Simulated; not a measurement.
# AlBrH₄SeSi: one molecule under many settings, part 2 of 2

Gaussian basis; the settings change from run to run.

## (7) B3LYP5/aug-cc-pVTZ

This run has atoms shaken by 0.15 Å, relativity set to none.

in.yaml

```yaml
crystal:
  periodic: [false, false, false]
  atoms:
    - {symbol: Al, position_ang: [-0.294607, 1.383794, -0.764538]}
    - {symbol: Se, position_ang: [1.308390, 1.097940, 0.967404]}
    - {symbol: Si, position_ang: [0.523610, -1.000241, 0.840809]}
    - {symbol: Br, position_ang: [-0.857195, -1.396202, -0.947449]}
    - {symbol: H, position_ang: [0.028182, 1.726254, -2.242527]}
    - {symbol: H, position_ang: [-1.923690, 1.838343, -0.069753]}
    - {symbol: H, position_ang: [-0.323629, -1.526395, 1.914951]}
    - {symbol: H, position_ang: [1.829478, -2.147707, 0.387619]}
basis:
  gaussian: {orbitals: aug-cc-pVTZ}
hamiltonian: {xc: {name: B3LYP5}, pseudopotentials: {relativity: none}}
output: {forces: true}
```

Command:

```console
> dft run in.yaml --threads 4 --pin off --events-out ev --progress --plain --max-ram 10444MiB
```

The log of the run (excerpt; [...] marks lines left out):

```text
Functional definition: B3LYP5
  name "B3LYP5"
  cite "Stephens, Devlin, Chabalowski & Frisch, J. Phys. Chem. 98, 11623 (1994) doi:10.1021/j100096a001"
  cite "Becke, Phys. Rev. A 38, 3098 (1988) doi:10.1103/PhysRevA.38.3098"
  cite "Lee, Yang & Parr, Phys. Rev. B 37, 785 (1988) doi:10.1103/PhysRevB.37.785"
  cite "Vosko, Wilk & Nusair, Can. J. Phys. 58, 1200 (1980) doi:10.1139/p80-159"
[...]
1900 factors; their error is unknown
[...]
mean field -149932.71146438 eV, -5509.9255182742 hartree, gradient 3.9e-5 eV, S^2 0.000000; 0 other end points of the search recorded, 0 dependent functions left out
[...]
reference -149932.71179974 eV, -5509.9255305984 hartree; 50, 50 occupied and 260, 260 virtual orbitals, 1900 factors
Total energy: -149932.71179974 eV, -5509.9255305984 hartree
Atom 0 at    -0.294607     1.383794    -0.764538 Å, force    -2.575484     0.710622     0.748696 eV/Å
Atom 1 at     1.308390     1.097940     0.967404 Å, force     0.024540    -0.181443    -0.017312 eV/Å
Atom 2 at     0.523610    -1.000241     0.840809 Å, force     2.587065    -2.405427    -0.715539 eV/Å
Atom 3 at    -0.857195    -1.396202    -0.947449 Å, force    -0.120414     0.487895    -0.286860 eV/Å
Atom 4 at     0.028182     1.726254    -2.242527 Å, force     0.268824     0.022307    -0.242547 eV/Å
Atom 5 at    -1.923690     1.838343    -0.069753 Å, force     1.803150    -0.496077    -0.814331 eV/Å
Atom 6 at    -0.323629    -1.526395     1.914951 Å, force     0.065294     0.048922     0.341040 eV/Å
Atom 7 at     1.829478    -2.147707     0.387619 Å, force    -2.052976     1.813202     0.986854 eV/Å
Dipole moment:     0.124042    -0.232334     0.094443 e Å
```

Wall time 16 s (4 threads of Arm Neoverse V2, shared host); peak memory 1.5 GiB.

Largest force 3.604 eV/Å, dipole 1.34 D.

## (8) PBE0-DH/def2-TZVP

This run has atoms shaken by 0.08 Å, finite nuclei.

in.yaml

```yaml
crystal:
  periodic: [false, false, false]
  atoms:
    - {symbol: Al, position_ang: [-0.517354, 1.320457, -0.829226]}
    - {symbol: Se, position_ang: [1.262088, 0.993253, 0.776770]}
    - {symbol: Si, position_ang: [0.590105, -1.092611, 0.689398]}
    - {symbol: Br, position_ang: [-0.754942, -1.209481, -1.071356]}
    - {symbol: H, position_ang: [-0.076001, 1.857579, -2.294702]}
    - {symbol: H, position_ang: [-1.796040, 1.639916, -0.229846]}
    - {symbol: H, position_ang: [-0.218616, -1.607164, 1.973151]}
    - {symbol: H, position_ang: [1.604402, -2.093859, 0.417988]}
basis:
  gaussian: {orbitals: def2-TZVP, nuclear_model: gaussian}
hamiltonian: {xc: {name: PBE0-DH}}
output: {forces: true}
```

Launched as before.

The log of the run (excerpt; [...] marks lines left out):

```text
Functional definition: PBE0-DH
  name "PBE0-DH"
  cite "Brémond & Adamo, J. Chem. Phys. 135, 024106 (2011) doi:10.1063/1.3604569"
  cite "Perdew, Burke & Ernzerhof, Phys. Rev. Lett. 77, 3865 (1996) doi:10.1103/PhysRevLett.77.3865"
[...]
1310 factors; integrals over basis functions are off by at most 8.0e-4 eV
[...]
mean field -149906.83341488 eV, -5508.9745174956 hartree, gradient 2.8e-6 eV, S^2 0.000000; 0 other end points of the search recorded, 0 dependent functions left out
28 core orbitals not correlated, not the lowest: weight in the atoms' cores, before any rotation towards them, 0.999 or more for the frozen orbitals, at most 0.001 for the correlated occupied ones
reference -149906.83343783 eV, -5508.9745183389 hartree; 22, 22 occupied and 144, 144 virtual orbitals, 1310 factors
second order -24.66048505 eV of doubles, -0.00000000 eV of singles
[...]
Total energy: -149909.91599846 eV, -5509.0878003527 hartree
Atom 0 at    -0.517354     1.320457    -0.829226 Å, force     2.161380     0.097762    -1.333759 eV/Å
Atom 1 at     1.262088     0.993253     0.776770 Å, force     0.027263     0.202348    -0.103748 eV/Å
Atom 2 at     0.590105    -1.092611     0.689398 Å, force    -0.408428    -0.498358     2.475997 eV/Å
Atom 3 at    -0.754942    -1.209481    -1.071356 Å, force    -0.725334    -0.386475    -0.794704 eV/Å
Atom 4 at    -0.076001     1.857579    -2.294702 Å, force    -0.104905    -0.250219     0.517720 eV/Å
Atom 5 at    -1.796040     1.639916    -0.229846 Å, force    -2.041396     0.515781     0.925708 eV/Å
Atom 6 at    -0.218616    -1.607164     1.973151 Å, force     0.717846     0.593014    -1.533563 eV/Å
Atom 7 at     1.604402    -2.093859     0.417988 Å, force     0.373574    -0.273854    -0.153653 eV/Å
Dipole moment:    -0.069314    -0.440205     0.001083 e Å
```

Run time: 14 s. Hardware: 4 threads of Arm Neoverse V2, shared host; peak memory 0.66 GiB.

Largest force 2.558 eV/Å, dipole 2.14 D.

## (9) BHLYP/aug-cc-pVDZ

This run has D3(BJ) dispersion.

in.yaml

```yaml
crystal:
  periodic: [false, false, false]
  atoms:
    - {symbol: Al, position_ang: [-0.535122, 1.364352, -0.733554]}
    - {symbol: Se, position_ang: [1.234446, 1.025501, 0.884339]}
    - {symbol: Si, position_ang: [0.639005, -1.101593, 0.776505]}
    - {symbol: Br, position_ang: [-0.797161, -1.239253, -1.033393]}
    - {symbol: H, position_ang: [-0.035050, 1.837493, -2.155132]}
    - {symbol: H, position_ang: [-1.946430, 1.737357, -0.128437]}
    - {symbol: H, position_ang: [-0.187833, -1.624291, 1.887410]}
    - {symbol: H, position_ang: [1.720244, -2.056666, 0.446360]}
basis:
  gaussian: {orbitals: aug-cc-pVDZ}
hamiltonian: {xc: {name: BHLYP}, dispersion: d3bj}
output: {forces: true}
```

Same command.

The log of the run (excerpt; [...] marks lines left out):

```text
Functional definition: BHLYP
  name "BHLYP"
  cite "Becke, J. Chem. Phys. 98, 1372 (1993) doi:10.1063/1.464304"
  cite "Becke, Phys. Rev. A 38, 3098 (1988) doi:10.1103/PhysRevA.38.3098"
  cite "Lee, Yang & Parr, Phys. Rev. B 37, 785 (1988) doi:10.1103/PhysRevB.37.785"
[...]
1687 factors; integrals over basis functions are off by at most 5.8e-4 eV
[...]
mean field -149936.32859109 eV, -5510.0584452288 hartree, gradient 2.6e-5 eV, S^2 0.000000; 0 other end points of the search recorded, 0 dependent functions left out
[...]
reference -149936.32882740 eV, -5510.0584539131 hartree; 50, 50 occupied and 112, 112 virtual orbitals, 1687 factors
Total energy: -149936.83784198 eV, -5510.0771598538 hartree
Atom 0 at    -0.535122     1.364352    -0.733554 Å, force    -0.195254     0.441619    -0.214474 eV/Å
Atom 1 at     1.234446     1.025501     0.884339 Å, force     0.099834     0.213783     0.044368 eV/Å
Atom 2 at     0.639005    -1.101593     0.776505 Å, force     0.205161    -0.505133     0.371880 eV/Å
Atom 3 at    -0.797161    -1.239253    -1.033393 Å, force    -0.166053    -0.153174    -0.223573 eV/Å
Atom 4 at    -0.035050     1.837493    -2.155132 Å, force    -0.039834    -0.053239     0.118711 eV/Å
Atom 5 at    -1.946430     1.737357    -0.128437 Å, force     0.120572    -0.049279    -0.038167 eV/Å
Atom 6 at    -0.187833    -1.624291     1.887410 Å, force     0.028313     0.047968    -0.056714 eV/Å
Atom 7 at     1.720244    -2.056666     0.446360 Å, force    -0.052738     0.057455    -0.002031 eV/Å
Dipole moment:     0.023154    -0.428598     0.093246 e Å
```

Run time: 6.5 s. Hardware: 4 threads of Arm Neoverse V2, shared host; peak memory 0.58 GiB.

Largest force 0.660 eV/Å, dipole 2.11 D.

## (10) wB97X/def2-mTZVP

Options: density fitting with cc-pVTZ-jkfit.

Edit in.yaml of step 9 so:

```diff
@@ -12,4 +12,3 @@
 basis:
-  gaussian: {orbitals: aug-cc-pVDZ}
-hamiltonian: {xc: {name: BHLYP}, dispersion: d3bj}
-output: {forces: true}
+  gaussian: {orbitals: def2-mTZVP, fitting: {mean_field: cc-pVTZ-jkfit}}
+hamiltonian: {xc: {name: wB97X}}
```

The command is unchanged.

The log of the run (excerpt; [...] marks lines left out):

```text
Functional definition: wB97X
  name "wB97X"
  cite "Chai & Head-Gordon, J. Chem. Phys. 128, 084106 (2008) doi:10.1063/1.2834918"
  cite "Becke, J. Chem. Phys. 107, 8554 (1997) doi:10.1063/1.475007"
[...]
  # The coefficients of nought are those of the uniform gas.
[...]
      + exact_x_lr(omega)
[...]
      + integral(e_c_pw_opposite_spin*poly(b97_u_opposite, 1, cos1, cos2, cos3, cos4))
776 factors; integrals over basis functions are off by at most 2.3e-1 eV
776 factors; integrals over basis functions are off by at most 6.1e-7 eV
[...]
mean field -149939.69069207 eV, -5510.1820001610 hartree, gradient 9.7e-6 eV, S^2 0.000000; 0 other end points of the search recorded, 0 dependent functions left out
reference -149939.69065540 eV, -5510.1819988134 hartree; 50, 50 occupied and 78, 78 virtual orbitals, 776 factors
Total energy: -149939.69065540 eV, -5510.1819988134 hartree
```

Run time: 4.5 s. Hardware: 4 threads of Arm Neoverse V2, shared host; peak memory 0.51 GiB.

## (11) The runs in one table

| level | charge | multiplicity | geometry | functions | energy (eV) | time |
| --- | --- | --- | --- | --- | --- | --- |
| RPA/def2-mTZVPP | 0 | 1 | relaxed | 141 | -149832.523 | 2.3 s |
| rPW86-PBE/6-31G | 0 | 1 | relaxed | 92 | -149975.861 | 9.5 s |
| revPBE0/cc-pVDZ | 0 | 3 | relaxed | 110 | -149920.937 | 26 s |
| r2SCANh/def2-TZVPP | 0 | 3 | shaken | 236 | -149932.268 | 22 s |
| BLYP/pcseg-2 | 0 | 1 | shaken | 210 | -149944.141 | 3.5 s |
| B3LYP5/aug-cc-pVTZ | 0 | 1 | shaken | 310 | -149932.712 | 16 s |
| PBE0-DH/def2-TZVP | 0 | 1 | shaken | 194 | -149909.916 | 14 s |
| BHLYP/aug-cc-pVDZ | 0 | 1 | relaxed | 162 | -149936.838 | 6.5 s |
| wB97X/def2-mTZVP | 0 | 1 | relaxed | 128 | -149939.691 | 4.5 s |

## (12) Summary of results

This closing draws on all 2 parts.

```
                                         quantity                   value
                                             runs                       9
                                         quickest  RPA/def2-mTZVPP, 2.3 s
                                          slowest   revPBE0/cc-pVDZ, 26 s
spread of total energies, same state and geometry                143.3 eV
                  dipole, same state and geometry          1.93 to 2.11 D
```

What this shows: revPBE0/cc-pVDZ took 12 times as long as RPA/def2-mTZVPP. The jobs differ in tasks and options as well as level. Total energies at one charge and spin differ by 143 eV between levels, so only differences within one level mean anything. At the PBE0-D4/def2-TZVP geometry and in the same state, the sound runs without point charges leave forces up to 2.13 eV/Å (rPW86-PBE/6-31G), against 3.6 eV/Å where the atoms were moved.
